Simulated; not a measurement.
# SbH4− (singlet): correlated methods under varied settings

What do other methods and options give for SbH4− (singlet) at this geometry, and how long do they take?

Program: an electronic-structure code, Gaussian basis. Level of theory: the settings change from run to run. These are calculated values, not measurements.

18 further runs of the same task are left out: 1 for a known fault of the program, 6 that didn't finish, 11 set aside as unsound or not needed. Runs told in other sessions of the task aren't counted.

**1. What is computed**

The geometry is a PBE0/def2-TZVPD stationary point (not a proven minimum). No spin-orbit coupling is included. Elements past krypton take def2 core potentials.

5 atoms, charge -1, spin multiplicity 1.

Atoms are counted from 1 here; the program's logs count them from 0.

Bond lengths: Sb1–H2 1.976 Å, Sb1–H3 1.717 Å, Sb1–H4 1.717 Å, Sb1–H5 1.976 Å. Angles: H2–Sb1–H3 83.5°, H2–Sb1–H4 83.5°, H2–Sb1–H5 159.5°, H3–Sb1–H4 101.0°, H3–Sb1–H5 83.5°, H4–Sb1–H5 83.5°.

Coordinates:

```tsv
atom	x (Å)	y (Å)	z (Å)
Sb1	0.0231	0.0000	0.0000
H2	-0.3293	0.0000	-1.9448
H3	-1.0689	1.3246	0.0000
H4	-1.0689	-1.3246	0.0000
H5	-0.3293	0.0000	1.9448
```

**2. MP2 on RHF/def2-TZVP**

in.yaml reads:

```yaml
crystal:
  periodic: [false, false, false]
  atoms:
    - {symbol: Sb, position_ang: [0.023149, 0.000000, 0.000000]}
    - {symbol: H, position_ang: [-0.329309, 0.000001, -1.944760]}
    - {symbol: H, position_ang: [-1.068877, 1.324629, 0.000001]}
    - {symbol: H, position_ang: [-1.068877, -1.324629, -0.000001]}
    - {symbol: H, position_ang: [-0.329309, -0.000001, 1.944760]}
basis:
  gaussian: {orbitals: def2-TZVP}
total_charge: -1
magnetization: {spin_polarized: false}
correlation: {method: mp2, electrons: outside_noble_gas}
```

The run is started by

```console
$ dft run in.yaml --threads 1 --pin off --events-out ev --progress --plain --max-ram 2393MiB
```

The program printed:

```text
Functional definition: HF
  name "HF"
  cite "Fock, Z. Phys. 61, 126 (1930) doi:10.1007/BF01340294"
  parent pbe
  exchange = exact_x
  correlation = 0
663 factors; integrals over basis functions are off by at most 1.0e-3 eV
mean field evaluation 1: about -6570.3114 eV, gradient 1.6e1 eV
mean field evaluation 2: about -6570.3170 eV, gradient 1.6e1 eV
mean field evaluation 4: about -6571.2946 eV, gradient 1.6e0 eV
mean field evaluation 8: about -6571.3111 eV, gradient 1.7e-4 eV
mean field -6571.31106110 eV, -241.4912273008 hartree, gradient 9.1e-6 eV, S^2 0.000000; 0 other end points of the search recorded, 0 dependent functions left out
9 core orbitals not correlated: weight in the atoms' cores, before any rotation towards them, 0.999 or more for the frozen orbitals, at most 0.000 for the correlated occupied ones
reference -6571.31106110 eV, -241.4912273008 hartree; 5, 5 occupied and 60, 60 virtual orbitals, 663 factors
second order -4.35926881 eV of doubles, -0.00000000 eV of singles
Total energy: -6575.67032991 eV, -241.6514274749 hartree
```

It took 0.78 s on 1 thread of Arm Neoverse V1, shared host.

**3. MP2 on RHF/def2-SVPD**

in.yaml, as its differences from that of step 2:

```diff
@@ -9,5 +9,9 @@
 basis:
-  gaussian: {orbitals: def2-TZVP}
+  gaussian: {orbitals: def2-SVPD}
 total_charge: -1
 magnetization: {spin_polarized: false}
-correlation: {method: mp2, electrons: outside_noble_gas}
+hamiltonian: {pseudopotentials: {relativity: scalar}}
+correlation: {method: mp2, electrons: all}
+accuracy: high
+scf: {lower_state_search: off}
+output: {forces: true}
```

Launched as before.

The program printed:

```text
Functional definition: HF
  name "HF"
  cite "Fock, Z. Phys. 61, 126 (1930) doi:10.1007/BF01340294"
  parent pbe
  exchange = exact_x
  correlation = 0
these checks for a lower state are left out or cut short: starts, cluster_reference, orbital_swaps, neighbouring_geometries, increment
1504 factors; integrals over basis functions are off by at most 2.6e-9 eV
mean field evaluation 1: about -6570.0970 eV, gradient 1.4e1 eV
mean field evaluation 2: about -6570.1039 eV, gradient 1.4e1 eV
mean field evaluation 4: about -6570.9867 eV, gradient 1.2e0 eV
mean field evaluation 8: about -6570.9972 eV, gradient 1.6e-3 eV
mean field -6570.99722058 eV, -241.4796938743 hartree, gradient 9.2e-8 eV, S^2 0.000000; 0 other end points of the search recorded, 0 dependent functions left out
reference -6570.99722058 eV, -241.4796938743 hartree; 14, 14 occupied and 50, 50 virtual orbitals, 1504 factors
second order -5.21839153 eV of doubles, -0.00000000 eV of singles
the calculation of the forces begins
Total energy: -6576.21561211 eV, -241.6714662260 hartree
Relativity: scalar
Atom 0 at     0.023149     0.000000     0.000000 Å, force    -0.242842     0.000000     0.000000 eV/Å
Atom 1 at    -0.329309     0.000001    -1.944760 Å, force     0.051593     0.000000     0.113545 eV/Å
Atom 2 at    -1.068877     1.324629     0.000001 Å, force     0.069828    -0.114423    -0.000000 eV/Å
Atom 3 at    -1.068877    -1.324629    -0.000001 Å, force     0.069828     0.114423    -0.000000 eV/Å
Atom 4 at    -0.329309    -0.000001     1.944760 Å, force     0.051593     0.000000    -0.113545 eV/Å
Dipole moment:     0.298872     0.000000     0.000000 e Å
Checks for a lower state left out: starts, cluster_reference, orbital_swaps, neighbouring_geometries, increment
```

Run time: 3.7 s. Hardware: 1 thread of Arm Neoverse V1, shared host.

**4. BCCD on RHF/def2-SVPD**

in.yaml, as its differences from that of step 3:

```diff
@@ -9,9 +9,6 @@
 basis:
-  gaussian: {orbitals: def2-SVPD}
+  gaussian: {orbitals: def2-SVPD, point_charges: [{charge: 1.00, position_ang: [3.322, -0.151, 0.262]}]}
 total_charge: -1
 magnetization: {spin_polarized: false}
-hamiltonian: {pseudopotentials: {relativity: scalar}}
-correlation: {method: mp2, electrons: all}
-accuracy: high
-scf: {lower_state_search: off}
+correlation: {method: bccd, electrons: outside_noble_gas}
 output: {forces: true}
```

Launched as before.

The program printed:

```text
Functional definition: HF
  name "HF"
  cite "Fock, Z. Phys. 61, 126 (1930) doi:10.1007/BF01340294"
  parent pbe
  exchange = exact_x
  correlation = 0
731 factors; integrals over basis functions are off by at most 4.0e-4 eV
mean field evaluation 1: about -6574.8531 eV, gradient 1.6e1 eV
mean field evaluation 2: about -6574.8568 eV, gradient 1.6e1 eV
mean field evaluation 4: about -6575.9794 eV, gradient 1.4e0 eV
mean field evaluation 8: about -6576.0005 eV, gradient 7.0e-4 eV
mean field evaluation 16: about -6575.9943 eV, gradient 1.3e-1 eV
mean field -6576.00054656 eV, -241.6635627127 hartree, gradient 3.1e-6 eV, S^2 0.000000; 0 other end points of the search recorded, 0 dependent functions left out
9 core orbitals not correlated: weight in the atoms' cores, before any rotation towards them, 0.999 or more for the frozen orbitals, at most 0.000 for the correlated occupied ones
reference -6576.00054656 eV, -241.6635627127 hartree; 5, 5 occupied and 50, 50 virtual orbitals, 731 factors
second order -3.99988754 eV of doubles, -0.00000000 eV of singles
cycle   1  -4.71060196 eV  change   -7.1e-1 eV  update   7.5e-2
cycle   2  -4.98650619 eV  change   -2.8e-1 eV  update   3.0e-2
cycle   3  -4.99865722 eV  change   -1.2e-2 eV  update   1.1e-2
cycle   4  -4.99702102 eV  change    1.6e-3 eV  update   6.7e-3
cycle   5  -4.99769428 eV  change   -6.7e-4 eV  update   3.7e-3
cycle   6  -4.99836813 eV  change   -6.7e-4 eV  update   1.4e-3
cycle   7  -4.99894880 eV  change   -5.8e-4 eV  update   5.2e-4
cycle   8  -4.99906657 eV  change   -1.2e-4 eV  update   1.4e-4
cycle   9  -4.99900309 eV  change    6.3e-5 eV  update   4.3e-5
cycle  10  -4.99900027 eV  change    2.8e-6 eV  update   1.7e-5
cycle  11  -4.99900135 eV  change   -1.1e-6 eV  update   7.6e-6
cycle  12  -4.99900222 eV  change   -8.7e-7 eV  update   2.9e-6
the calculation of the forces begins
Total energy: -6580.99954877 eV, -241.8472726558 hartree
Atom 0 at     0.023149     0.000000     0.000000 Å, force     1.207184    -0.142952     0.273038 eV/Å
Atom 1 at    -0.329309     0.000001    -1.944760 Å, force     0.585389    -0.001228     0.877095 eV/Å
Atom 2 at    -1.068877     1.324629     0.000001 Å, force     0.169450    -0.087092    -0.024114 eV/Å
Atom 3 at    -1.068877    -1.324629    -0.000001 Å, force     0.159104     0.102454    -0.020428 eV/Å
Atom 4 at    -0.329309    -0.000001     1.944760 Å, force     0.538917    -0.001852    -0.854588 eV/Å
Dipole moment:    -1.072519     0.061366    -0.110018 e Å
```

Run time: 3.5 s. Hardware: 1 thread of Arm Neoverse V1, shared host.

From the report: correlation -4.9990 eV; largest double amplitude 0.08.

**5. CCSD(T)/def2-SVPD**

in.yaml, as its differences from that of step 4:

```diff
@@ -9,6 +9,7 @@
 basis:
-  gaussian: {orbitals: def2-SVPD, point_charges: [{charge: 1.00, position_ang: [3.322, -0.151, 0.262]}]}
+  gaussian: {orbitals: def2-SVPD}
 total_charge: -1
 magnetization: {spin_polarized: false}
-correlation: {method: bccd, electrons: outside_noble_gas}
+hamiltonian: {xc: {name: PBE}}
+correlation: {method: ccsd_t, electrons: outside_noble_gas}
 output: {forces: true}
```

Same command.

The program printed:

```text
Functional definition: PBE
  name "PBE"
  cite "Perdew, Burke & Ernzerhof, Phys. Rev. Lett. 77, 3865 (1996) doi:10.1103/PhysRevLett.77.3865"
  parent pbe
  parameter kappa = 0.804
  parameter beta = 0.06672455060314922
  exchange = pbe_x(kappa = kappa, mu = beta*pi^2/3)
  correlation = pbe_c(beta = beta)
731 factors; integrals over basis functions are off by at most 4.0e-4 eV
mean field evaluation 1: about -6599.1341 eV, gradient 2.0e1 eV
mean field evaluation 2: about -6599.1318 eV, gradient 2.0e1 eV
mean field evaluation 4: about -6600.5119 eV, gradient 2.3e0 eV
mean field evaluation 8: about -6600.5371 eV, gradient 2.3e-2 eV
mean field -6600.53714465 eV, -242.5652660610 hartree, gradient 4.7e-6 eV, S^2 0.000000; 0 other end points of the search recorded, 0 dependent functions left out
9 core orbitals not correlated: weight in the atoms' cores, before any rotation towards them, 0.999 or more for the frozen orbitals, at most 0.000 for the correlated occupied ones
reference -6570.38161668 eV, -241.4570708483 hartree; 5, 5 occupied and 50, 50 virtual orbitals, 731 factors
second order -4.34462874 eV of doubles, -0.36448127 eV of singles
cycle   1  -5.23164963 eV  change   -5.3e-1 eV  update   6.3e-2
cycle   2  -5.43253623 eV  change   -2.0e-1 eV  update   2.0e-2
cycle   3  -5.45975997 eV  change   -2.7e-2 eV  update   6.0e-3
cycle   4  -5.46054858 eV  change   -7.9e-4 eV  update   1.9e-3
cycle   5  -5.46029434 eV  change    2.5e-4 eV  update   7.2e-4
cycle   6  -5.46007815 eV  change    2.2e-4 eV  update   3.0e-4
cycle   7  -5.46011112 eV  change   -3.3e-5 eV  update   1.2e-4
cycle   8  -5.46015268 eV  change   -4.2e-5 eV  update   5.6e-5
cycle   9  -5.46014300 eV  change    9.7e-6 eV  update   2.3e-5
cycle  10  -5.46014395 eV  change   -9.4e-7 eV  update   7.1e-6
perturbative correction -0.15937490 eV, -0.0058569195 hartree
the calculation of the forces begins
mean field evaluation 16: about -6570.3760 eV, gradient 1.2e1 eV
Total energy: -6576.00113553 eV, -241.6635843569 hartree
Atom 0 at     0.023149     0.000000     0.000000 Å, force     0.187714     0.000000     0.000000 eV/Å
Atom 1 at    -0.329309     0.000001    -1.944760 Å, force     0.016001    -0.000000    -0.068414 eV/Å
Atom 2 at    -1.068877     1.324629     0.000001 Å, force    -0.109858     0.123149     0.000000 eV/Å
Atom 3 at    -1.068877    -1.324629    -0.000001 Å, force    -0.109858    -0.123149     0.000000 eV/Å
Atom 4 at    -0.329309    -0.000001     1.944760 Å, force     0.016001    -0.000000     0.068414 eV/Å
Dipole moment:     0.299333    -0.000000     0.000000 e Å
```

Run time: 4.8 s. Hardware: 1 thread of Arm Neoverse V1, shared host.

From the report: correlation -5.6195 eV; T1 0.026; largest double amplitude 0.04. The orbitals are Kohn-Sham ones, so correlation energy and T1 don't compare with those on Hartree-Fock orbitals.

(Part 1 of 2 ends here.)
